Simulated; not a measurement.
# CH7AlGaNO: one molecule under many settings, part 2 of 2

Gaussian basis; the settings change from run to run. Earlier steps stand in the parts before.

**6. B97M-V/cc-pVTZ**

Options: charge +1, multiplicity 2, the search for lower states set to light.

File in.yaml:

```yaml
crystal:
  periodic: [false, false, false]
  atoms:
    - {symbol: N, position_ang: [-0.625841, -0.879633, 1.692918]}
    - {symbol: C, position_ang: [0.361184, 0.192413, 1.457979]}
    - {symbol: Al, position_ang: [0.551010, 0.640937, -0.462538]}
    - {symbol: O, position_ang: [1.597037, 1.826289, -1.097589]}
    - {symbol: Ga, position_ang: [-0.852979, -0.624989, -2.129927]}
    - {symbol: H, position_ang: [-1.544902, -0.616900, 1.357350]}
    - {symbol: H, position_ang: [-0.369312, -1.732084, 1.209326]}
    - {symbol: H, position_ang: [0.063881, 1.063088, 2.053774]}
    - {symbol: H, position_ang: [1.313534, -0.120656, 1.901268]}
    - {symbol: H, position_ang: [2.184684, 2.380004, -0.585889]}
    - {symbol: H, position_ang: [-2.294906, -0.156142, -2.582626]}
    - {symbol: H, position_ang: [-0.383409, -1.972337, -2.814038]}
basis:
  gaussian: {orbitals: cc-pVTZ}
total_charge: 1
magnetization: {spin_polarized: true, initial_magnetization: 1}
hamiltonian: {xc: {name: B97M-V}}
scf: {lower_state_search: light}
output: {forces: true}
```

Launch:

```
$ dft run in.yaml --threads 4 --pin off --events-out ev --progress --plain --max-ram 10444MiB
```

Log:

```text
Functional definition: B97M-V
  name "B97M-V"
  cite "Mardirossian & Head-Gordon, J. Chem. Phys. 142, 074111 (2015) doi:10.1063/1.4907719"
  cite "Becke, J. Chem. Phys. 107, 8554 (1997) doi:10.1063/1.475007"
  cite "Vydrov & Van Voorhis, J. Chem. Phys. 133, 244103 (2010) doi:10.1063/1.3521275"
  # Of w^i u^j: cxij and so on, Table III.
  parameter cx00 = 1.000
  parameter cx01 = 1.308
  parameter cx02 = 1.901
  parameter cx10 = 0.416
  parameter cx11 = 3.070
  parameter css00 = 1.000
  parameter css02 = -1.855
  parameter css10 = -5.668
  parameter css32 = -20.497
  parameter css42 = -20.364
  parameter cos00 = 1.000
  parameter cos01 = 1.573
  parameter cos03 = -6.298
  parameter cos10 = 2.535
  parameter cos32 = -6.427
  parameter b = 6.0
  parameter c = 0.01
  gx(w, u) = cx00 + cx01*u + cx02*u^2 + (cx10 + cx11*u)*w
  gss(w, u) = css00 + css02*u^2 + css10*w + (css32*w^3 + css42*w^4)*u^2
  gos(w, u) = cos00 + cos01*u + cos03*u^3 + cos10*w + cos32*w^3*u^2
  exchange = spin_sum(e_x_unif_s*gx(b97_w, b97_u_x))
  correlation = spin_sum(e_c_pw_mod_same_spin*gss(b97_w, b97_u_same))
      + integral(e_c_pw_mod_opposite_spin*gos(b97_w_opposite, b97_u_opposite)) + vv10(b, c)
1562 factors; their error is unknown
mean field evaluation 1: about -63619.8703 eV, gradient 8.1e1 eV
mean field evaluation 2: about -63386.7655 eV, gradient 1.8e2 eV
mean field evaluation 4: about -63642.7610 eV, gradient 2.2e1 eV
mean field evaluation 8: about -63646.5707 eV, gradient 4.4e-1 eV
mean field evaluation 16: about -63646.5486 eV, gradient 1.1e-2 eV
mean field evaluation 32: about -63645.6646 eV, gradient 9.2e0 eV
mean field -63646.54863016 eV, -2338.9675209782 hartree, gradient 3.0e-5 eV, S^2 0.753098; 3 other end points of the search recorded, 0 dependent functions left out
the calculation of the forces begins
reference -63646.54871152 eV, -2338.9675239681 hartree; 36, 35 occupied and 229, 230 virtual orbitals, 1562 factors
Total energy: -63646.54871152 eV, -2338.9675239681 hartree
Atom 0 at    -0.625841    -0.879633     1.692918 Å, force     1.150666     1.417523    -1.527116 eV/Å
Atom 1 at     0.361184     0.192413     1.457979 Å, force    -1.381369    -1.803162     2.688194 eV/Å
Atom 2 at     0.551010     0.640937    -0.462538 Å, force     0.947904     1.177462    -1.383161 eV/Å
Atom 3 at     1.597037     1.826289    -1.097589 Å, force    -0.555147    -0.686573     0.784020 eV/Å
Atom 4 at    -0.852979    -0.624989    -2.129927 Å, force    -0.603018    -0.516604    -0.916901 eV/Å
Atom 5 at    -1.544902    -0.616900     1.357350 Å, force    -0.117767    -0.036010     0.599937 eV/Å
Atom 6 at    -0.369312    -1.732084     1.209326 Å, force     0.049113    -0.193832     0.582003 eV/Å
Atom 7 at     0.063881     1.063088     2.053774 Å, force    -0.109119     0.132437    -0.609137 eV/Å
Atom 8 at     1.313534    -0.120656     1.901268 Å, force     0.059583    -0.026728    -0.632783 eV/Å
Atom 9 at     2.184684     2.380004    -0.585889 Å, force     0.099363     0.132277    -0.213485 eV/Å
Atom 10 at    -2.294906    -0.156142    -2.582626 Å, force     0.182442     0.246681     0.319864 eV/Å
Atom 11 at    -0.383409    -1.972337    -2.814038 Å, force     0.277349     0.156528     0.308564 eV/Å
Dipole moment:     0.139321     0.009367     1.072670 e Å
```

Run time: 21 s. Hardware: 4 threads of AMD EPYC 7B13, shared host; peak memory 0.77 GiB.

Largest force 3.519 eV/Å, ⟨S²⟩ 0.753.

**7. B2PLYP/ANO-RCC-VTZP**

in.yaml: that of step 6 with these lines changed.

```diff
@@ -16,7 +16,4 @@
 basis:
-  gaussian: {orbitals: cc-pVTZ}
-total_charge: 1
-magnetization: {spin_polarized: true, initial_magnetization: 1}
-hamiltonian: {xc: {name: B97M-V}}
-scf: {lower_state_search: light}
+  gaussian: {orbitals: ANO-RCC-VTZP}
+hamiltonian: {xc: {name: B2PLYP}}
 output: {forces: true}
```

Same command.

Log:

```text
Functional definition: B2PLYP
  name "B2PLYP"
  cite "Grimme, J. Chem. Phys. 124, 034108 (2006) doi:10.1063/1.2148954"
  cite "Becke, Phys. Rev. A 38, 3098 (1988) doi:10.1103/PhysRevA.38.3098"
  cite "Lee, Yang & Parr, Phys. Rev. B 37, 785 (1988) doi:10.1103/PhysRevB.37.785"
  parameter a = 0.53
  parameter c = 0.27
  exchange = (1 - a)*b88_x + a*exact_x
  correlation = (1 - c)*lyp_c + c*(mp2_os + mp2_ss)
1609 factors; integrals over basis functions are off by at most 9.6e-4 eV
mean field evaluation 1: about -64163.3659 eV, gradient 7.2e1 eV
mean field evaluation 2: about -64163.5697 eV, gradient 7.2e1 eV
mean field evaluation 4: about -64173.1041 eV, gradient 7.7e0 eV
mean field evaluation 8: about -64173.2404 eV, gradient 7.4e-1 eV
mean field evaluation 16: about -64173.2420 eV, gradient 7.8e-4 eV
mean field -64173.24198325 eV, -2358.3231446988 hartree, gradient 5.4e-6 eV, S^2 0.000000; 0 other end points of the search recorded, 0 dependent functions left out
17 core orbitals not correlated: weight in the atoms' cores, before any rotation towards them, 1.000 or more for the frozen orbitals, at most 0.000 for the correlated occupied ones
reference -64173.24222396 eV, -2358.3231535445 hartree; 19, 19 occupied and 229, 229 virtual orbitals, 1609 factors
second order -38.99505729 eV of doubles, -0.00000000 eV of singles
the calculation of the forces begins
Total energy: -64183.77088942 eV, -2358.7100748639 hartree
Relativity: scalar
Atom 0 at    -0.625841    -0.879633     1.692918 Å, force    -0.216097    -0.237019     0.075723 eV/Å
Atom 1 at     0.361184     0.192413     1.457979 Å, force     0.273504     0.279791     0.065283 eV/Å
Atom 2 at     0.551010     0.640937    -0.462538 Å, force    -0.225738    -0.234036    -0.040080 eV/Å
Atom 3 at     1.597037     1.826289    -1.097589 Å, force     0.148336     0.167466    -0.084237 eV/Å
Atom 4 at    -0.852979    -0.624989    -2.129927 Å, force    -0.115845    -0.100501    -0.160890 eV/Å
Atom 5 at    -1.544902    -0.616900     1.357350 Å, force     0.039541    -0.045099     0.013028 eV/Å
Atom 6 at    -0.369312    -1.732084     1.209326 Å, force    -0.044149     0.035156     0.023765 eV/Å
Atom 7 at     0.063881     1.063088     2.053774 Å, force     0.023761    -0.091788    -0.056140 eV/Å
Atom 8 at     1.313534    -0.120656     1.901268 Å, force    -0.099553     0.024880    -0.041908 eV/Å
Atom 9 at     2.184684     2.380004    -0.585889 Å, force     0.039359     0.042018    -0.003829 eV/Å
Atom 10 at    -2.294906    -0.156142    -2.582626 Å, force     0.278044    -0.100743     0.081642 eV/Å
Atom 11 at    -0.383409    -1.972337    -2.814038 Å, force    -0.101164     0.259874     0.127643 eV/Å
Dipole moment:     0.182684     0.165767     0.217169 e Å
```

Run time: 35 s. Hardware: 4 threads of AMD EPYC 7B13, shared host; peak memory 1.2 GiB.

Largest force 0.397 eV/Å, dipole 1.58 D.

**8. SVWN5/def2-TZVP**

This run has density fitting with def2-universal-jkfit.

in.yaml: that of step 7 with these lines changed.

```diff
@@ -16,4 +16,3 @@
 basis:
-  gaussian: {orbitals: ANO-RCC-VTZP}
-hamiltonian: {xc: {name: B2PLYP}}
-output: {forces: true}
+  gaussian: {orbitals: def2-TZVP, fitting: {mean_field: def2-universal-jkfit}}
+hamiltonian: {xc: {name: SVWN5}}
```

Same command.

Log:

```text
Functional definition: SVWN5
  name "SVWN5"
  cite "Dirac, Proc. Camb. Phil. Soc. 26, 376 (1930) doi:10.1017/S0305004100016108"
  cite "Slater, Phys. Rev. 81, 385 (1951) doi:10.1103/PhysRev.81.385"
  cite "Vosko, Wilk & Nusair, Can. J. Phys. 58, 1200 (1980) doi:10.1139/p80-159"
  exchange = slater_x
  correlation = vwn5_c
749 factors; integrals over basis functions are off by at most 8.8e-1 eV
mean field evaluation 1: about -63496.8075 eV, gradient 1.1e2 eV
mean field evaluation 2: about -63352.5165 eV, gradient 2.4e2 eV
mean field evaluation 4: about -63516.6564 eV, gradient 2.3e1 eV
mean field evaluation 8: about -63517.8809 eV, gradient 4.3e-1 eV
mean field evaluation 16: about -63517.8878 eV, gradient 2.7e-4 eV
mean field -63517.88782874 eV, -2334.2393237354 hartree, gradient 3.9e-5 eV, S^2 0.000000; 0 other end points of the search recorded, 0 dependent functions left out
reference -63517.88787825 eV, -2334.2393255550 hartree; 36, 36 occupied and 184, 184 virtual orbitals, 749 factors
Total energy: -63517.88787825 eV, -2334.2393255550 hartree
```

Run time: 1.1 s. Hardware: 4 threads of AMD EPYC 7B13, shared host; peak memory 0.6 GiB.

**9. BHLYP/def2-TZVPD**

Options: charge -1, multiplicity 2.

in.yaml: that of step 8 with these lines changed.

```diff
@@ -16,3 +16,5 @@
 basis:
-  gaussian: {orbitals: def2-TZVP, fitting: {mean_field: def2-universal-jkfit}}
-hamiltonian: {xc: {name: SVWN5}}
+  gaussian: {orbitals: def2-TZVPD}
+total_charge: -1
+magnetization: {spin_polarized: true, initial_magnetization: 1}
+hamiltonian: {xc: {name: BHLYP}}
```

The command is unchanged.

Log:

```text
Functional definition: BHLYP
  name "BHLYP"
  cite "Becke, J. Chem. Phys. 98, 1372 (1993) doi:10.1063/1.464304"
  cite "Becke, Phys. Rev. A 38, 3098 (1988) doi:10.1103/PhysRevA.38.3098"
  cite "Lee, Yang & Parr, Phys. Rev. B 37, 785 (1988) doi:10.1103/PhysRevB.37.785"
  parameter a = 0.5
  exchange = (1 - a)*b88_x + a*exact_x
  correlation = lyp_c
1750 factors; their error is unknown
mean field evaluation 1: about -63658.3189 eV, gradient 3.3e1 eV
mean field evaluation 2: about -63657.7027 eV, gradient 3.8e1 eV
mean field evaluation 4: about -63662.6681 eV, gradient 1.6e0 eV
mean field evaluation 8: about -63662.6853 eV, gradient 5.9e-2 eV
mean field evaluation 16: about -63663.0851 eV, gradient 2.1e-4 eV
mean field -63663.08513003 eV, -2339.5752261395 hartree, gradient 3.5e-5 eV, S^2 0.753839; 4 other end points of the search recorded, 0 dependent functions left out
reference -63663.08536342 eV, -2339.5752347166 hartree; 37, 36 occupied and 237, 238 virtual orbitals, 1750 factors
Total energy: -63663.08536342 eV, -2339.5752347166 hartree
```

Run time: 13 s. Hardware: 4 threads of AMD EPYC 7B13, shared host; peak memory 1.2 GiB.

⟨S²⟩ 0.754.

**10. B3LYP5/cc-pVTZ**

Set apart from the defaults: charge -1, multiplicity 2, atoms shaken by 0.03 Å, a grid of angular degree 47.

File in.yaml:

```yaml
crystal:
  periodic: [false, false, false]
  atoms:
    - {symbol: N, position_ang: [-0.638905, -0.822531, 1.702743]}
    - {symbol: C, position_ang: [0.380868, 0.197347, 1.423300]}
    - {symbol: Al, position_ang: [0.533859, 0.638922, -0.455546]}
    - {symbol: O, position_ang: [1.589547, 1.830282, -1.097119]}
    - {symbol: Ga, position_ang: [-0.814813, -0.644608, -2.136409]}
    - {symbol: H, position_ang: [-1.528245, -0.629221, 1.320429]}
    - {symbol: H, position_ang: [-0.392971, -1.764906, 1.209248]}
    - {symbol: H, position_ang: [0.041938, 1.074925, 2.049861]}
    - {symbol: H, position_ang: [1.375195, -0.112447, 1.903073]}
    - {symbol: H, position_ang: [2.186290, 2.417735, -0.601482]}
    - {symbol: H, position_ang: [-2.360257, -0.135886, -2.573705]}
    - {symbol: H, position_ang: [-0.351703, -1.971069, -2.843742]}
basis:
  gaussian: {orbitals: cc-pVTZ, final_grid: {core_spheres: 20, valence_spheres: 16, degree: 47}}
total_charge: -1
magnetization: {spin_polarized: true, initial_magnetization: 1}
hamiltonian: {xc: {name: B3LYP5}}
```

Launched as before.

Log:

```text
Functional definition: B3LYP5
  name "B3LYP5"
  cite "Stephens, Devlin, Chabalowski & Frisch, J. Phys. Chem. 98, 11623 (1994) doi:10.1021/j100096a001"
  cite "Becke, Phys. Rev. A 38, 3098 (1988) doi:10.1103/PhysRevA.38.3098"
  cite "Lee, Yang & Parr, Phys. Rev. B 37, 785 (1988) doi:10.1103/PhysRevB.37.785"
  cite "Vosko, Wilk & Nusair, Can. J. Phys. 58, 1200 (1980) doi:10.1139/p80-159"
  parameter a0 = 0.2
  parameter ax = 0.72
  parameter ac = 0.81
  exchange = (1 - a0 - ax)*slater_x + ax*b88_x + a0*exact_x
  correlation = (1 - ac)*vwn5_c + ac*lyp_c
1603 factors; their error is unknown
mean field evaluation 1: about -63654.6741 eV, gradient 4.1e1 eV
mean field evaluation 2: about -63644.9841 eV, gradient 6.5e1 eV
mean field evaluation 4: about -63661.4343 eV, gradient 3.1e0 eV
mean field evaluation 8: about -63661.4814 eV, gradient 8.5e-2 eV
mean field evaluation 16: about -63661.6407 eV, gradient 3.7e-4 eV
mean field -63661.64066972 eV, -2339.5221432023 hartree, gradient 3.0e-5 eV, S^2 0.752843; 3 other end points of the search recorded, 0 dependent functions left out
reference -63661.64099067 eV, -2339.5221549971 hartree; 37, 36 occupied and 228, 229 virtual orbitals, 1603 factors
Total energy: -63661.64099067 eV, -2339.5221549971 hartree
```

It took 13 s on 4 threads of AMD EPYC 7B13, shared host; peak memory 1.1 GiB.

⟨S²⟩ 0.753.

**11. All runs side by side**

```csv
level,charge,multiplicity,geometry,functions,energy (eV),time
RPA/def2-TZVP,0,1,shaken,220,-63585.864,57 s
HF/ANO-RCC-VTZP,0,1,relaxed,265,-64110.873,11 s
B97/def2-TZVPD,0,1,relaxed,274,-63661.124,6.5 s
SPW92/def2-mTZVP,0,1,shaken,141,-63514.806,0.95 s
B97M-V/cc-pVTZ,1,2,relaxed,265,-63646.549,21 s
B2PLYP/ANO-RCC-VTZP,0,1,relaxed,265,-64183.771,35 s
SVWN5/def2-TZVP,0,1,relaxed,220,-63517.888,1.1 s
BHLYP/def2-TZVPD,-1,2,relaxed,274,-63663.085,13 s
B3LYP5/cc-pVTZ,-1,2,shaken,265,-63661.641,13 s
```

**12. Results**

This closing draws on all 2 parts.

| quantity | value |
| --- | --- |
| runs | 9 |
| quickest | SPW92/def2-mTZVP, 0.95 s |
| slowest | RPA/def2-TZVP, 57 s |
| spread of total energies, same state and geometry | 665.9 eV |
| dipole, same state and geometry | 1.58 to 1.64 D |

RPA/def2-TZVP took 60 times as long as SPW92/def2-mTZVP. The jobs differ in tasks and options as well as level. The totals spread over 666 eV; they can't be compared across methods or bases. Some of these runs are scalar-relativistic and others not, which shifts the totals of all-electron atoms past neon by several eV an atom and more; core potentials, where a basis has them, take the core out of the total altogether. At the PBE0-D4/def2-TZVP geometry and in the same state, the sound runs without point charges leave forces up to 1.11 eV/Å (HF/ANO-RCC-VTZP), against 6.8 eV/Å where the atoms were moved.
